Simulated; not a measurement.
# Al: scans of the energy surface

This session takes Al and sets out to strain the cell along the Voigt pattern (0, 0, 0, 0, 1, 0) and see how energy and stress answer to the strain pattern (0, 0, 0, 0, 0, 1).

Program: an electronic-structure code. Level of theory: DFT r2SCAN, scalar-relativistic, plane waves, PAW. These are calculated values, not measurements.

1 further run of the same task is left out (set aside as unsound or not needed).

### Step 1. The structure to begin with

Symmetry: P6_3/mmc, No. 194, hexagonal system. The conventional cell has a = 2.822 Å, b = 2.822 Å, c = 9.262 Å, α = 90.00°, β = 90.00°, γ = 120.00°. Al (site symmetry -3m) is surrounded by 12 Al at 2.82 to 2.83 Å. Around Al (site symmetry -6m2) lie 12 Al at 2.82 to 2.83 Å.

Coordinates:

```cif
data_structure
_symmetry_space_group_name_H-M 'P6_3/mmc'
_symmetry_Int_Tables_number 194
_cell_length_a 2.8222
_cell_length_b 2.8222
_cell_length_c 9.2621
_cell_angle_alpha 90.000
_cell_angle_beta 90.000
_cell_angle_gamma 120.000
_cell_volume 63.89
loop_
_atom_site_label
_atom_site_type_symbol
_atom_site_symmetry_multiplicity
_atom_site_Wyckoff_symbol
_atom_site_fract_x
_atom_site_fract_y
_atom_site_fract_z
_atom_site_occupancy
Al1 Al 2 a 0.00000 0.00000 0.00000 1
Al2 Al 2 c 0.33333 0.66667 0.25000 1
```

It goes back to an entry of the Materials Project, which need not be the stable form.

It is the result of an earlier relaxation at this level (volume 15.97 Å³/atom; gap on the mesh: none (metal)).

### Step 2. The reference cell

Reference values: F = -2161.5892 eV; pressure 0.00 GPa; largest force 0.000 eV/Å; gap on the mesh none (metal). It was computed beforehand with the settings of the runs below.

### Step 3. The scan: energy and stress against strain

The cell is strained by ε times the Voigt pattern (0, 0, 0, 0, 1, 0) (xx, yy, zz, yz, xz, xy; engineering shear), with fractional coordinates fixed (clamped ions). The stress on the pattern is the sum of the stress components weighted by it, tension positive.

### Step 4. ε = -0.1500

File input.yaml:

```yaml
crystal:
  lattice:
    - [2.8221979695, 0.0, -0.2116648477]
    - [-1.4110989848, 2.4440951361, 0.1058324239]
    - [-0.6946544505, 0.0, 9.2620593401]
  atoms:
    - { symbol: Al, position: [0.0, 0.0, 0.0] }
    - { symbol: Al, position: [0.3333333333, 0.6666666667, 0.25] }
    - { symbol: Al, position: [0.0, 0.0, 0.5] }
    - { symbol: Al, position: [0.6666666667, 0.3333333333, 0.75] }
basis:
  ecutwfc: 500
kpoints:
  mp_grid: { grid: [18, 18, 6] }
hamiltonian:
  xc: r2scan
scf:
  occupations: { method: gaussian, width: 0.15 }
output:
  forces: true
  stress: true
  eigenvalues: true
```

Started as:

```sh
dft run input.yaml --threads 1 --pin off --max-ram 2560MiB --backend cpu --events-out ev --progress --plain --runs-dir out
```

Standard output (excerpt; [...] marks lines left out):

```text
Warning: RAYON_NUM_THREADS=1 ignored (pool sized by the plan → 1); use --threads N
[...]
Pseudopotentials: kind: paw
Pseudopotential: Al, paw, valence charge 3, recommended cutoff 500 eV (meta_gga), Al.paw
Functional definition: r2SCAN
[...]
Crystal: 4 atoms, lattice volume = 63.528 Å³
Basis set: ecut = 500 eV, 1593 PW (Γ), exchange–correlation on 96×96×288 points (64 copies of the dense FFT grid, shifted against one another)
Bands: 10, of which v1, the nominal top of the filled ones, is band 6 counted from 1 (5 counted from 0)
Symmetry: 4 space group operations
Space group: C2/c (ITA 15), of the structure as read, at distance tolerance 4.0e-5 Å
k-points: 524 of 1944
[...]
SCF iter   1: F=—  HF=-2161.409490 eV  |F-HF|=—  |Δ(HF+E_count)|=         —  Δρ=3.46e-3  dr2=8.15e-3  dr2_τ=1.98e-2  ethr=1.77e-3  ⟨swp⟩=7.2  Hψ=99019  notcnv=0  defer=53
[...]
SCF iter   7: F=-2161.435954 eV  HF=-2161.435954 eV  |F-HF|=2.41e-10  |Δ(HF+E_count)|=   4.87e-8  Δρ=5.95e-7  dr2=1.63e-10  dr2_τ=9.43e-12  ethr=8.33e-10  ⟨swp⟩=7.7  Hψ=34226  notcnv=0
[...]
SCF converged after 7 iterations
Free energy (F): -2161.435954 eV
[...]
E sigma→0 (E₀):  -2161.428506 eV
Entropy (-TS):   -0.014896 eV (-3.724 meV/atom)
Fermi energy:    8.339247 eV
[...]
--- Forces (eV/Å), atoms counted from 1 ---
  atom   1  Al    -0.00000000     0.00000000     0.00000000
  atom   2  Al     0.00000000    -0.16229714    -0.00000000
  atom   3  Al     0.00000000     0.00000000     0.00000000
  atom   4  Al    -0.00000000     0.16229714     0.00000000
[...]
--- Stress (GPa, compression-positive) ---
        1.376457      -0.000000       5.056843
       -0.000000       0.953226       0.000000
        5.056843       0.000000       3.174813
  P = ⅓ Tr σ = 1.8348 GPa (18.348 kbar)
--- Band table (eV; the first three rows and the last of 524) ---
  k-point 0: bands = ["-3.7440", "-1.8951", "-1.8927", "3.2240", "3.8580", "12.1821", "12.1871", "20.1570", "20.2221", "20.3632", "20.3638", "20.4363", "20.6519", "21.0904"]
[...]
```

Run time: 50 s. Hardware: 1 thread of Arm Neoverse V2, shared host; peak memory 0.9 GiB.

### Step 5. At ε = 0.1125

input.yaml: that of step 4 with these lines changed.

```diff
@@ -2,5 +2,5 @@
   lattice:
-    - [2.8221979695, 0.0, -0.2116648477]
-    - [-1.4110989848, 2.4440951361, 0.1058324239]
-    - [-0.6946544505, 0.0, 9.2620593401]
+    - [2.8221979695, 0.0, 0.1587486358]
+    - [-1.4110989848, 2.4440951361, -0.0793743179]
+    - [0.5209908379, 0.0, 9.2620593401]
   atoms:
@@ -22 +22,5 @@
   eigenvalues: true
+  write_density: true
+  write_potential: true
+  elf: true
+  volumetric_format: npy
```

Started as:

```sh
dft run input.yaml --threads 1 --pin off --max-ram 2560MiB --backend cpu --events-out ev --progress --plain --runs-dir out
```

Standard output (excerpt; [...] marks lines left out):

```text
Warning: RAYON_NUM_THREADS=1 ignored (pool sized by the plan → 1); use --threads N
[...]
Pseudopotentials: kind: paw
Pseudopotential: Al, paw, valence charge 3, recommended cutoff 500 eV (meta_gga), Al.paw
Functional definition: r2SCAN
[...]
Crystal: 4 atoms, lattice volume = 63.685 Å³
Basis set: ecut = 500 eV, 1607 PW (Γ), exchange–correlation on 96×96×288 points (64 copies of the dense FFT grid, shifted against one another)
Bands: 10, of which v1, the nominal top of the filled ones, is band 6 counted from 1 (5 counted from 0)
Symmetry: 4 space group operations
Space group: C2/c (ITA 15), of the structure as read, at distance tolerance 4.0e-5 Å
k-points: 524 of 1944
[...]
SCF iter   1: F=—  HF=-2161.475762 eV  |F-HF|=—  |Δ(HF+E_count)|=         —  Δρ=3.42e-3  dr2=7.96e-3  dr2_τ=1.95e-2  ethr=1.77e-3  ⟨swp⟩=7.2  Hψ=99277  notcnv=0  defer=52
[...]
SCF iter   7: F=-2161.502143 eV  HF=-2161.502143 eV  |F-HF|=9.45e-10  |Δ(HF+E_count)|=   4.06e-8  Δρ=2.91e-6  dr2=5.23e-9  dr2_τ=4.64e-11  ethr=8.33e-10  ⟨swp⟩=10.8  Hψ=44463  notcnv=0
[...]
SCF converged after 7 iterations
Free energy (F): -2161.502143 eV
[...]
E sigma→0 (E₀):  -2161.494399 eV
Entropy (-TS):   -0.015489 eV (-3.872 meV/atom)
Fermi energy:    8.319752 eV
[...]
--- Forces (eV/Å), atoms counted from 1 ---
  atom   1  Al     0.00000000     0.00000000     0.00000000
  atom   2  Al     0.00000000    -0.08947462     0.00000000
  atom   3  Al    -0.00000000    -0.00000000    -0.00000000
  atom   4  Al    -0.00000000     0.08947462    -0.00000000
[...]
--- Stress (GPa, compression-positive) ---
        0.738277       0.000000      -3.603498
        0.000000       0.520038      -0.000000
       -3.603498      -0.000000       1.923224
  P = ⅓ Tr σ = 1.0605 GPa (10.605 kbar)
--- Band table (eV; the first three rows and the last of 524) ---
  k-point 0: bands = ["-3.7505", "-1.9148", "-1.9124", "3.1890", "3.7776", "12.0808", "12.0834", "20.1162", "20.1915", "20.2324", "20.3108", "20.5424", "20.7526", "21.1913"]
[...]
```

It took 62 s on 1 thread of Arm Neoverse V2, shared host; peak memory 0.99 GiB.

Axes a, b and c in the maps are those of this run's conventional cell (a, b, c = 2.827, 4.888, 9.277 Å).

Density in a lattice plane of the grid's cell (edges 4.89 and 9.28 Å, at 0.000 of the third edge), which holds Al.

Ten even steps from ' ' (0.06 e/Å³) to '@' (0.22 e/Å³):
```
::==@@@@@@@@%%##**##%%==
@@@@@@@@@@@@##++==++%%@@
@@@@@@@@@@@@%%++==++##%%
%%@@@@==::==%%##**##%%%%
@@@@%%..  ..%%@@%%%%@@@@
%%@@@@==::==%%##**##%%%%
@@@@@@@@@@@@%%++==++##%%
@@@@@@@@@@@@##++==++%%@@
::==@@@@@@@@%%##**##%%==
  ..%%@@%%@@@@@@%%@@%%..
::==%%##**##%%@@@@@@@@==
@@@@%%++==++##@@@@@@@@@@
@@%%##++==++%%@@@@@@@@@@
%%%%%%##**##%%==::==@@@@
@@@@@@%%%%@@%%..  ..%%@@
%%%%%%##**##%%==::==@@@@
@@%%##++==++%%@@@@@@@@@@
@@@@%%++==++##@@@@@@@@@@
::==%%##**##%%@@@@@@@@==
  ..%%@@%%@@@@@@%%@@%%..
```
Columns run along the first of these edges and rows up along the second, over one cell in 12 and 20 even steps from the bottom left corner. Atoms in the plane (fractional): Al at (0.00, 0.00), Al at (0.67, 0.25), Al at (0.00, 0.50), Al at (0.33, 0.75).

ELF in the same plane.

Values, 12 rows by 6 columns:
```
0.38 0.62 0.62 0.51 0.31 0.50
0.57 0.60 0.40 0.52 0.35 0.50
0.58 0.43 0.15 0.42 0.56 0.61
0.57 0.60 0.40 0.52 0.35 0.50
0.38 0.62 0.62 0.51 0.31 0.50
0.14 0.41 0.57 0.62 0.57 0.41
0.38 0.50 0.31 0.51 0.62 0.62
0.57 0.50 0.35 0.52 0.40 0.60
0.58 0.61 0.56 0.42 0.15 0.43
0.57 0.50 0.35 0.52 0.40 0.60
0.38 0.50 0.31 0.51 0.62 0.62
0.13 0.41 0.57 0.62 0.57 0.41
```
Columns run along the first of these edges and rows up along the second, over one cell in 6 and 12 even steps from the bottom left corner. Atoms in the plane (fractional): Al at (0.00, 0.00), Al at (0.67, 0.25), Al at (0.00, 0.50), Al at (0.33, 0.75).

Both are smooth fields of the valence electrons: close to the nuclei they are not physical.

Maxima of ELF outside the ion cores: 0.71 on the Al–Al line, 1.3 Å from Al; 0.64 beside Al, off the lines to its neighbours, 1.2 Å from Al.

### Step 6. Changed: dispersion d4

input.yaml: that of step 5 with these lines changed.

```diff
@@ -16,2 +16,3 @@
   xc: r2scan
+  dispersion: d4
 scf:
@@ -20,7 +21,3 @@
   forces: true
+  eigenvalues: true
   stress: true
-  eigenvalues: true
-  write_density: true
-  write_potential: true
-  elf: true
-  volumetric_format: npy
```

Started as:

```sh
dft run input.yaml --threads 1 --pin off --max-ram 2560MiB --backend cpu --events-out ev --progress --plain --runs-dir out
```

Standard output (excerpt; [...] marks lines left out):

```text
Warning: RAYON_NUM_THREADS=1 ignored (pool sized by the plan → 1); use --threads N
[...]
Pseudopotentials: kind: paw
Pseudopotential: Al, paw, valence charge 3, recommended cutoff 500 eV (meta_gga), Al.paw
Functional definition: r2SCAN
[...]
Crystal: 4 atoms, lattice volume = 63.685 Å³
Basis set: ecut = 500 eV, 1607 PW (Γ), exchange–correlation on 96×96×288 points (64 copies of the dense FFT grid, shifted against one another)
Bands: 10, of which v1, the nominal top of the filled ones, is band 6 counted from 1 (5 counted from 0)
Symmetry: 4 space group operations
Space group: C2/c (ITA 15), of the structure as read, at distance tolerance 4.0e-5 Å
k-points: 524 of 1944
[...]
SCF iter   1: F=—  HF=-2161.964970 eV  |F-HF|=—  |Δ(HF+E_count)|=         —  Δρ=3.42e-3  dr2=7.96e-3  dr2_τ=1.95e-2  ethr=1.77e-3  ⟨swp⟩=7.2  Hψ=99277  notcnv=0  defer=52
[...]
SCF iter   7: F=-2161.991352 eV  HF=-2161.991352 eV  |F-HF|=9.45e-10  |Δ(HF+E_count)|=   4.06e-8  Δρ=2.91e-6  dr2=5.23e-9  dr2_τ=4.63e-11  ethr=8.33e-10  ⟨swp⟩=7.7  Hψ=34519  notcnv=0
[...]
SCF converged after 7 iterations
Free energy (F): -2161.991352 eV
[...]
E sigma→0 (E₀):  -2161.983607 eV
Entropy (-TS):   -0.015489 eV (-3.872 meV/atom)
Fermi energy:    8.319752 eV
[...]
--- Forces (eV/Å), atoms counted from 1 ---
  atom   1  Al    -0.00000000     0.00000000    -0.00000000
  atom   2  Al     0.00000000    -0.08948688     0.00000000
  atom   3  Al    -0.00000000     0.00000000    -0.00000000
  atom   4  Al    -0.00000000     0.08948688    -0.00000000
[...]
--- Stress (GPa, compression-positive) ---
       -0.369177       0.000000      -3.604074
        0.000000      -0.586805      -0.000000
       -3.604074      -0.000000       0.816193
  P = ⅓ Tr σ = -0.0466 GPa (-0.466 kbar)
--- Band table (eV; the first three rows and the last of 524) ---
  k-point 0: bands = ["-3.7505", "-1.9148", "-1.9124", "3.1890", "3.7776", "12.0808", "12.0834", "20.1162", "20.1915", "20.2324", "20.3108", "20.5424", "20.7526", "21.1913"]
[...]
```

Wall time 51 s (1 thread of Arm Neoverse V2, shared host); peak memory 0.9 GiB.

| run | ending | energy change | pressure (GPa) | gap (eV) | force (eV/Å) | cycles | time |
| --- | --- | --- | --- | --- | --- | --- | --- |
| step 5 | converged | 0 | 1.1 | 0.00 | 0.09 | 7 | 62 s |
| variant | converged | -122.3 meV/atom (offset of the dispersion model) | 0.0 | 0.00 | 0.09 | 7 | 51 s |

Changing the dispersion term moves the energy by -122.3 meV/atom, and the pressure goes from 1.1 to 0.0 GPa. The dispersion term adds attraction between atoms and pulls the pressure down.

### Step 7. At ε = -0.0750

input.yaml: that of step 5 with these lines changed.

```diff
@@ -2,5 +2,5 @@
   lattice:
-    - [2.8221979695, 0.0, 0.1587486358]
-    - [-1.4110989848, 2.4440951361, -0.0793743179]
-    - [0.5209908379, 0.0, 9.2620593401]
+    - [2.8221979695, 0.0, -0.1058324239]
+    - [-1.4110989848, 2.4440951361, 0.0529162119]
+    - [-0.3473272253, 0.0, 9.2620593401]
   atoms:
@@ -22,5 +22 @@
   eigenvalues: true
-  write_density: true
-  write_potential: true
-  elf: true
-  volumetric_format: npy
```

Started as:

```sh
dft run input.yaml --threads 1 --pin off --max-ram 2560MiB --backend cpu --events-out ev --progress --plain --runs-dir out
```

Standard output (excerpt; [...] marks lines left out):

```text
Warning: RAYON_NUM_THREADS=1 ignored (pool sized by the plan → 1); use --threads N
[...]
Pseudopotentials: kind: paw
Pseudopotential: Al, paw, valence charge 3, recommended cutoff 500 eV (meta_gga), Al.paw
Functional definition: r2SCAN
[...]
Crystal: 4 atoms, lattice volume = 63.797 Å³
Basis set: ecut = 500 eV, 1623 PW (Γ), exchange–correlation on 96×96×288 points (64 copies of the dense FFT grid, shifted against one another)
Bands: 10, of which v1, the nominal top of the filled ones, is band 6 counted from 1 (5 counted from 0)
Symmetry: 4 space group operations
Space group: C2/c (ITA 15), of the structure as read, at distance tolerance 4.0e-5 Å
k-points: 524 of 1944
[...]
SCF iter   1: F=—  HF=-2161.522369 eV  |F-HF|=—  |Δ(HF+E_count)|=         —  Δρ=3.43e-3  dr2=7.93e-3  dr2_τ=1.93e-2  ethr=1.77e-3  ⟨swp⟩=6.6  Hψ=43485  notcnv=0  defer=1
[...]
SCF iter   7: F=-2161.548917 eV  HF=-2161.548917 eV  |F-HF|=8.74e-10  |Δ(HF+E_count)|=   7.72e-8  Δρ=3.25e-6  dr2=6.57e-9  dr2_τ=4.62e-11  ethr=8.33e-10  ⟨swp⟩=6.1  Hψ=25569  notcnv=0
[...]
SCF converged after 7 iterations
Free energy (F): -2161.548917 eV
[...]
E sigma→0 (E₀):  -2161.540928 eV
Entropy (-TS):   -0.015978 eV (-3.995 meV/atom)
Fermi energy:    8.315353 eV
[...]
--- Forces (eV/Å), atoms counted from 1 ---
  atom   1  Al     0.00000000     0.00000000     0.00000000
  atom   2  Al     0.00000000    -0.03788839     0.00000000
  atom   3  Al     0.00000000    -0.00000000     0.00000000
  atom   4  Al    -0.00000000     0.03788839    -0.00000000
[...]
--- Stress (GPa, compression-positive) ---
        0.164872       0.000000       2.680728
        0.000000       0.352950       0.000000
        2.680728       0.000000       0.932568
  P = ⅓ Tr σ = 0.4835 GPa (4.835 kbar)
--- Band table (eV; the first three rows and the last of 524) ---
  k-point 0: bands = ["-3.7552", "-1.9276", "-1.9276", "3.1644", "3.7204", "12.0088", "12.0097", "20.0861", "20.1379", "20.1677"]
[...]
```

It took 35 s on 1 thread of Arm Neoverse V2, shared host; peak memory 0.81 GiB.

### Step 8. All points together

Collected from the runs (energy zero: the undisturbed cell):

| ε | ΔE (meV/atom) | stress on the pattern (GPa) | pressure (GPa) |
| --- | --- | --- | --- |
| -0.1500 | 38.3 | -5.06 | 1.8 |
| -0.0750 | 10.1 | -2.68 | 0.5 |
| 0.0000 | 0.0 | 0.00 | 0.0 |
| 0.1125 | 21.8 | 3.60 | 1.1 |

### Step 9. Setting up a strain scan

The cell is strained by ε times the Voigt pattern (0, 0, 0, 0, 0, 1) (xx, yy, zz, yz, xz, xy; engineering shear), with fractional coordinates fixed (clamped ions). The stress on the pattern is the sum of the stress components weighted by it, tension positive.

### Step 10. Point ε = -0.0200

input.yaml: that of step 7 with these lines changed.

```diff
@@ -2,5 +2,5 @@
   lattice:
-    - [2.8221979695, 0.0, -0.1058324239]
-    - [-1.4110989848, 2.4440951361, 0.0529162119]
-    - [-0.3473272253, 0.0, 9.2620593401]
+    - [2.8221979695, -0.0282219797, 0.0]
+    - [-1.4355399361, 2.4582061259, 0.0]
+    - [0.0, 0.0, 9.2620593401]
   atoms:
```

Started as:

```sh
dft run input.yaml --threads 1 --pin off --max-ram 2560MiB --backend cpu --events-out ev --progress --plain --runs-dir out
```

Standard output (excerpt; [...] marks lines left out):

```text
Warning: RAYON_NUM_THREADS=1 ignored (pool sized by the plan → 1); use --threads N
[...]
Pseudopotentials: kind: paw
Pseudopotential: Al, paw, valence charge 3, recommended cutoff 500 eV (meta_gga), Al.paw
Functional definition: r2SCAN
[...]
Crystal: 4 atoms, lattice volume = 63.881 Å³
Basis set: ecut = 500 eV, 1617 PW (Γ), exchange–correlation on 96×96×288 points (64 copies of the dense FFT grid, shifted against one another)
Bands: 10, of which v1, the nominal top of the filled ones, is band 6 counted from 1 (5 counted from 0)
Symmetry: 4 space group operations
Space group: P21/m (ITA 11), of the structure as read, at distance tolerance 4.0e-5 Å
k-points: 656 of 1944
[...]
SCF iter   1: F=—  HF=-2161.559301 eV  |F-HF|=—  |Δ(HF+E_count)|=         —  Δρ=3.40e-3  dr2=7.82e-3  dr2_τ=1.92e-2  ethr=1.77e-3  ⟨swp⟩=6.8  Hψ=122486  notcnv=0  defer=41
[...]
SCF iter   6: F=-2161.585950 eV  HF=-2161.585950 eV  |F-HF|=1.65e-8  |Δ(HF+E_count)|=   1.53e-6  Δρ=8.77e-6  dr2=5.39e-8  dr2_τ=6.60e-10  ethr=8.33e-10  ⟨swp⟩=7.2  Hψ=50296  notcnv=0
[...]
SCF converged after 6 iterations
Free energy (F): -2161.585950 eV
[...]
E sigma→0 (E₀):  -2161.577492 eV
Entropy (-TS):   -0.016915 eV (-4.229 meV/atom)
Fermi energy:    8.306615 eV
[...]
--- Forces (eV/Å), atoms counted from 1 ---
  atom   1  Al    -0.00000000    -0.00000000     0.00000000
  atom   2  Al    -0.00976299     0.00116224     0.00000000
  atom   3  Al    -0.00000000     0.00000000     0.00000000
  atom   4  Al     0.00976299    -0.00116224     0.00000000
[...]
--- Stress (GPa, compression-positive) ---
       -0.060063       0.804242       0.000000
        0.804242       0.067059       0.000000
        0.000000       0.000000       0.083138
  P = ⅓ Tr σ = 0.0300 GPa (0.300 kbar)
--- Band table (eV; the first three rows and the last of 656) ---
  k-point 0: bands = ["-3.7584", "-1.9399", "-1.9368", "3.1452", "3.6751", "11.9509", "11.9515", "19.7950", "19.8547", "20.3150", "20.4231", "20.8113", "20.9166", "21.3159"]
[...]
```

It took 62 s on 1 thread of Arm Neoverse V2, shared host; peak memory 1.1 GiB.

### Step 11. At ε = 0.0150

input.yaml: that of step 10 with these lines changed.

```diff
@@ -2,4 +2,4 @@
   lattice:
-    - [2.8221979695, -0.0282219797, 0.0]
-    - [-1.4355399361, 2.4582061259, 0.0]
+    - [2.8221979695, 0.0211664848, 0.0]
+    - [-1.3927682713, 2.4335118937, 0.0]
     - [0.0, 0.0, 9.2620593401]
```

Started as:

```sh
dft run input.yaml --threads 1 --pin off --max-ram 2560MiB --backend cpu --events-out ev --progress --plain --runs-dir out
```

Standard output (excerpt; [...] marks lines left out):

```text
Warning: RAYON_NUM_THREADS=1 ignored (pool sized by the plan → 1); use --threads N
[...]
Pseudopotentials: kind: paw
Pseudopotential: Al, paw, valence charge 3, recommended cutoff 500 eV (meta_gga), Al.paw
Functional definition: r2SCAN
[...]
Crystal: 4 atoms, lattice volume = 63.884 Å³
Basis set: ecut = 500 eV, 1609 PW (Γ), exchange–correlation on 96×96×288 points (64 copies of the dense FFT grid, shifted against one another)
Bands: 10, of which v1, the nominal top of the filled ones, is band 6 counted from 1 (5 counted from 0)
Symmetry: 4 space group operations
Space group: P21/m (ITA 11), of the structure as read, at distance tolerance 4.0e-5 Å
k-points: 656 of 1944
[...]
SCF iter   1: F=—  HF=-2161.560722 eV  |F-HF|=—  |Δ(HF+E_count)|=         —  Δρ=3.40e-3  dr2=7.79e-3  dr2_τ=1.92e-2  ethr=1.77e-3  ⟨swp⟩=6.8  Hψ=122501  notcnv=0  defer=45
[...]
SCF iter   6: F=-2161.587357 eV  HF=-2161.587357 eV  |F-HF|=1.48e-8  |Δ(HF+E_count)|=   2.04e-6  Δρ=8.63e-6  dr2=5.12e-8  dr2_τ=6.56e-10  ethr=8.33e-10  ⟨swp⟩=7.3  Hψ=50885  notcnv=0
[...]
SCF converged after 6 iterations
Free energy (F): -2161.587357 eV
[...]
E sigma→0 (E₀):  -2161.578819 eV
Entropy (-TS):   -0.017075 eV (-4.269 meV/atom)
Fermi energy:    8.305269 eV
[...]
--- Forces (eV/Å), atoms counted from 1 ---
  atom   1  Al    -0.00000000     0.00000000     0.00000000
  atom   2  Al     0.00739115     0.00072002     0.00000000
  atom   3  Al     0.00000000     0.00000000     0.00000000
  atom   4  Al    -0.00739115    -0.00072002    -0.00000000
[...]
--- Stress (GPa, compression-positive) ---
       -0.032334      -0.607741      -0.000000
       -0.607741       0.039771       0.000000
       -0.000000       0.000000       0.042528
  P = ⅓ Tr σ = 0.0167 GPa (0.167 kbar)
--- Band table (eV; the first three rows and the last of 656) ---
  k-point 0: bands = ["-3.7585", "-1.9403", "-1.9365", "3.1452", "3.6751", "11.9510", "11.9514", "19.8629", "19.9288", "20.2533", "20.3565", "20.8826", "20.9887", "21.2747"]
[...]
```

Wall time 64 s (1 thread of Arm Neoverse V2, shared host); peak memory 1.1 GiB.

(Part 1 of 2 ends here.)
